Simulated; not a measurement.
Predict the output of the script below (unnamed code's Python interface).

Contents of `POSCAR_scir`:
```text
ScIr
1.0
   3.20600000    0.00000000    0.00000000
   0.00000000    3.20600000    0.00000000
   0.00000000    0.00000000    3.20600000
Sc Ir
1 1
Direct
   0.50000000    0.50000000    0.50000000
   0.00000000    0.00000000    0.00000000
```

`scir_robust.py`:
```python
"""Stop the SCF of ScIr from a callback once the residual is small."""

import dft as az
from ase.io import read

XC = "PBEsol"
CUTOFF_EV = 420
SMEARING = "cold"
SMEARING_WIDTH = 0.1

atoms = read("POSCAR_scir", format="vasp")
structure = az.Crystal.from_ase(atoms)

base = (
    structure.calculation()
    .functional(XC)
    .basis(CUTOFF_EV)
    .kpoints(8, center="gamma")
    .occupations(SMEARING, width=SMEARING_WIDTH)
)

token = az.CancelToken()


def watch(event):
    if event["event"] == "scf_iter":
        row = event["data"]
        print(f"iteration {row['iter']:2d}  Harris-Foulkes {row['harris_foulkes_ev']:.5f} eV  residual {row['dr2_ev']:.2e} eV")
        if row["dr2_ev"] < 1e-3:
            token.cancel()


try:
    base.session().plan().execute(on_event=watch, cancel=token)
    print("finished before the stop was seen")
except az.CancelledError:
    print("stopped by the token")
```

```console
$ python scir_robust.py
iteration  1  Harris-Foulkes -13912.37051 eV  residual 1.05e-01 eV
iteration  2  Harris-Foulkes -13912.35673 eV  residual 1.06e-02 eV
iteration  3  Harris-Foulkes -13912.35515 eV  residual 4.03e-04 eV
stopped by the token
```

Reading the output:
- Total energies depend on the potentials; only differences at equal settings carry meaning. A total without «per atom» is that of the cell as typed.
- Spin-orbit coupling, which matters for elements this heavy, is left out.
- The structure is a deposited one; some such entries were measured under pressure or heat, so a shift against it needn't be the functional's error alone.
- It ran for 1.4 s on 1 thread of AMD EPYC 7B13 (Zen 3) (shared host), peak memory 0.42 GiB.

(Lines on the test bed's own set-up are left out of the output.)
